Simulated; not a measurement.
# CH₇GaOSi: single points with varied inputs, part 2 of 2

Gaussian basis; the settings change from run to run. Earlier steps stand in the parts before.

## (9) r2SCAN0/ANO-RCC-VTZP

Set apart from the defaults: charge -1, multiplicity 2, finite nuclei, D3(BJ) with three-body dispersion.

in.yaml

```yaml
crystal:
  periodic: [false, false, false]
  atoms:
    - {symbol: C, position_ang: [-0.313320, 1.454655, -0.565067]}
    - {symbol: Si, position_ang: [-0.474825, 0.432215, 0.988375]}
    - {symbol: O, position_ang: [0.106637, -1.082935, 0.811813]}
    - {symbol: Ga, position_ang: [0.869016, -2.155471, -0.387256]}
    - {symbol: H, position_ang: [-0.717934, 2.456772, -0.395100]}
    - {symbol: H, position_ang: [-0.863726, 1.008502, -1.397502]}
    - {symbol: H, position_ang: [0.731570, 1.562517, -0.867445]}
    - {symbol: H, position_ang: [-1.912520, 0.351860, 1.373528]}
    - {symbol: H, position_ang: [0.264834, 1.103154, 2.094860]}
    - {symbol: H, position_ang: [1.126063, -1.548575, -1.803102]}
    - {symbol: H, position_ang: [1.184195, -3.582704, 0.146896]}
basis:
  gaussian: {orbitals: ANO-RCC-VTZP, nuclear_model: gaussian}
total_charge: -1
magnetization: {spin_polarized: true, initial_magnetization: 1}
hamiltonian: {xc: {name: r2SCAN0}, dispersion: d3bjatm}
output: {forces: true}
```

Run with:

```sh
dft run in.yaml --threads 4 --pin off --events-out ev --progress --plain --max-ram 10444MiB
```

What it wrote, shortened:

```text
Functional definition: r2SCAN0
  name "r2SCAN0"
  cite "Bursch, Neugebauer, Ehlert & Grimme, J. Chem. Phys. 156, 134105 (2022) doi:10.1063/5.0086040"
  cite "Furness, Kaplan, Ning, Perdew & Sun, J. Phys. Chem. Lett. 11, 8208 (2020) doi:10.1021/acs.jpclett.0c02405"
  cite "Furness, Kaplan, Ning, Perdew & Sun, J. Phys. Chem. Lett. 11, 9248 (2020) doi:10.1021/acs.jpclett.0c03077"
  parent r2scan
[...]
1741 factors; their error is unknown
[...]
mean field -63988.70002265 eV, -2351.5413527337 hartree, gradient 8.8e-6 eV, S^2 0.757039; 3 other end points of the search recorded, 0 dependent functions left out
[...]
reference -63988.70006273 eV, -2351.5413542068 hartree; 34, 33 occupied and 201, 202 virtual orbitals, 1741 factors
Total energy: -63988.77203292 eV, -2351.5439990624 hartree
Relativity: scalar
Atom 0 at    -0.313320     1.454655    -0.565067 Å, force    -0.090238     0.352243    -0.098503 eV/Å
Atom 1 at    -0.474825     0.432215     0.988375 Å, force     0.777190    -1.872896    -0.401657 eV/Å
Atom 2 at     0.106637    -1.082935     0.811813 Å, force    -1.090960     2.073304     1.152058 eV/Å
Atom 3 at     0.869016    -2.155471    -0.387256 Å, force     0.671317    -0.907436    -1.102054 eV/Å
Atom 4 at    -0.717934     2.456772    -0.395100 Å, force     0.040422    -0.056625    -0.060184 eV/Å
Atom 5 at    -0.863726     1.008502    -1.397502 Å, force     0.127137    -0.013471     0.187684 eV/Å
Atom 6 at     0.731570     1.562517    -0.867445 Å, force    -0.172461    -0.117340     0.087098 eV/Å
Atom 7 at    -1.912520     0.351860     1.373528 Å, force    -0.077247     0.204802     0.049995 eV/Å
Atom 8 at     0.264834     1.103154     2.094860 Å, force    -0.093091     0.199584     0.045168 eV/Å
Atom 9 at     1.126063    -1.548575    -1.803102 Å, force    -0.045997    -0.021778     0.165474 eV/Å
Atom 10 at     1.184195    -3.582704     0.146896 Å, force    -0.046071     0.159612    -0.025078 eV/Å
Dipole moment:    -0.287783     0.731354     0.114373 e Å
```

Wall time 37 s (4 threads of Arm Neoverse V1, shared host); peak memory 1.2 GiB.

Largest force 2.611 eV/Å, ⟨S²⟩ 0.757.

## (10) HSE06/cc-pVTZ

This run has charge +1, multiplicity 2, density fitting with cc-pVTZ-jkfit, relativity set to scalar.

in.yaml, as its differences from that of step 9:

```diff
@@ -15,6 +15,6 @@
 basis:
-  gaussian: {orbitals: ANO-RCC-VTZP, nuclear_model: gaussian}
-total_charge: -1
+  gaussian: {orbitals: cc-pVTZ, fitting: {mean_field: cc-pVTZ-jkfit}}
+total_charge: 1
 magnetization: {spin_polarized: true, initial_magnetization: 1}
-hamiltonian: {xc: {name: r2SCAN0}, dispersion: d3bjatm}
+hamiltonian: {xc: {name: HSE06}, pseudopotentials: {relativity: scalar}}
 output: {forces: true}
```

The command is unchanged.

What it wrote:

```text
Functional definition: HSE06
  name "HSE06"
  cite "Heyd, Scuseria & Ernzerhof, J. Chem. Phys. 118, 8207 (2003) doi:10.1063/1.1564060"
  cite "Krukau, Vydrov, Izmaylov & Scuseria, J. Chem. Phys. 125, 224106 (2006) doi:10.1063/1.2404663"
  cite "Heyd & Scuseria, J. Chem. Phys. 120, 7274 (2004) doi:10.1063/1.1668634"
  cite "Ernzerhof & Perdew, J. Chem. Phys. 109, 3313 (1998) doi:10.1063/1.476928"
  cite "Perdew, Burke & Ernzerhof, Phys. Rev. Lett. 77, 3865 (1996) doi:10.1103/PhysRevLett.77.3865"
  parent pbe
  parameter a = 0.25
  parameter omega = 0.11/bohr
  # The whole range is PBE's own exchange, as in plane waves. The composition of these papers is wPBEh.
  exchange = pbe_x - a*pbe_x_sr(omega) + a*exact_x_sr(omega)
  correlation = pbe_c
696 factors; integrals over basis functions are off by at most 7.4e-1 eV
696 factors; integrals over basis functions are off by at most 1.8e-7 eV
mean field evaluation 1: about -63837.4313 eV, gradient 7.4e1 eV
mean field evaluation 2: about -63662.8695 eV, gradient 1.6e2 eV
mean field evaluation 4: about -63855.7742 eV, gradient 2.6e1 eV
mean field evaluation 8: about -63859.6382 eV, gradient 3.3e0 eV
mean field evaluation 16: about -63859.7033 eV, gradient 1.3e-3 eV
mean field evaluation 32: about -63858.1121 eV, gradient 1.1e1 eV
mean field -63859.70326118 eV, -2346.8008091867 hartree, gradient 7.4e-6 eV, S^2 0.759444; 4 other end points of the search recorded, 0 dependent functions left out
the calculation of the forces begins
reference -63859.70331393 eV, -2346.8008111254 hartree; 33, 32 occupied and 202, 203 virtual orbitals, 696 factors
Total energy: -63859.70331393 eV, -2346.8008111254 hartree
Relativity: scalar
Atom 0 at    -0.313320     1.454655    -0.565067 Å, force     0.396764     0.693200    -1.924497 eV/Å
Atom 1 at    -0.474825     0.432215     0.988375 Å, force    -0.918802     0.433947     2.323120 eV/Å
Atom 2 at     0.106637    -1.082935     0.811813 Å, force     0.190496     0.389438    -0.980756 eV/Å
Atom 3 at     0.869016    -2.155471    -0.387256 Å, force     0.368067    -1.206262     0.144660 eV/Å
Atom 4 at    -0.717934     2.456772    -0.395100 Å, force    -0.123637    -0.151362     0.531843 eV/Å
Atom 5 at    -0.863726     1.008502    -1.397502 Å, force    -0.125269    -0.269859     0.224416 eV/Å
Atom 6 at     0.731570     1.562517    -0.867445 Å, force     0.110080    -0.189020     0.302705 eV/Å
Atom 7 at    -1.912520     0.351860     1.373528 Å, force    -0.012883    -0.077510    -0.315998 eV/Å
Atom 8 at     0.264834     1.103154     2.094860 Å, force     0.221927     0.004011    -0.237751 eV/Å
Atom 9 at     1.126063    -1.548575    -1.803102 Å, force    -0.096161     0.268024     0.012523 eV/Å
Atom 10 at     1.184195    -3.582704     0.146896 Å, force    -0.010582     0.105393    -0.080265 eV/Å
Dipole moment:    -0.027111     0.393495    -0.329791 e Å
```

It took 19 s on 4 threads of Arm Neoverse V1, shared host; peak memory 0.96 GiB.

Largest force 2.536 eV/Å, ⟨S²⟩ 0.759.

## (11) All runs side by side

```
               level  charge  multiplicity               geometry  functions  energy (eV)     time
 PBE0-DH/aug-pcseg-2       0             1                 shaken        362   -63440.318     46 s
          PBE0/6-31G       0             1                relaxed         74   -63429.677    1.5 s
    BHLYP/def2-mTZVP       0             1                 shaken        122   -63446.843    2.1 s
    r2SCAN50/cc-pVTZ       0             1                 shaken        235   -63452.994    7.5 s
   LC-wPBE/def2-TZVP       1             2                 scaled        189   -63433.547     31 s
     SPW92/def2-SVPD       0             3  relaxed, point charge        161   -63728.795    5.5 s
   wPBEh/aug-pcseg-2      -1             2                 shaken        362   -63439.015  1.8 min
r2SCAN0/ANO-RCC-VTZP      -1             2                relaxed        235   -63988.772     37 s
       HSE06/cc-pVTZ       1             2                relaxed        235   -63859.703     19 s
```

## (12) Outcome

What follows sums up all 2 parts.

| quantity | value |
| --- | --- |
| runs | 9 |
| quickest | PBE0/6-31G, 1.5 s |
| slowest | wPBEh/aug-pcseg-2, 1.8 min |

What this shows: The runs differ in state or geometry as well as level, so their energies can't be set against each other. wPBEh/aug-pcseg-2 took 72 times as long as PBE0/6-31G. The jobs differ in tasks and options as well as level. At the PBE0-D4/def2-TZVP geometry and in the same state, the sound runs without point charges leave forces up to 2.89 eV/Å (PBE0/6-31G), against 26.2 eV/Å where the atoms were moved.
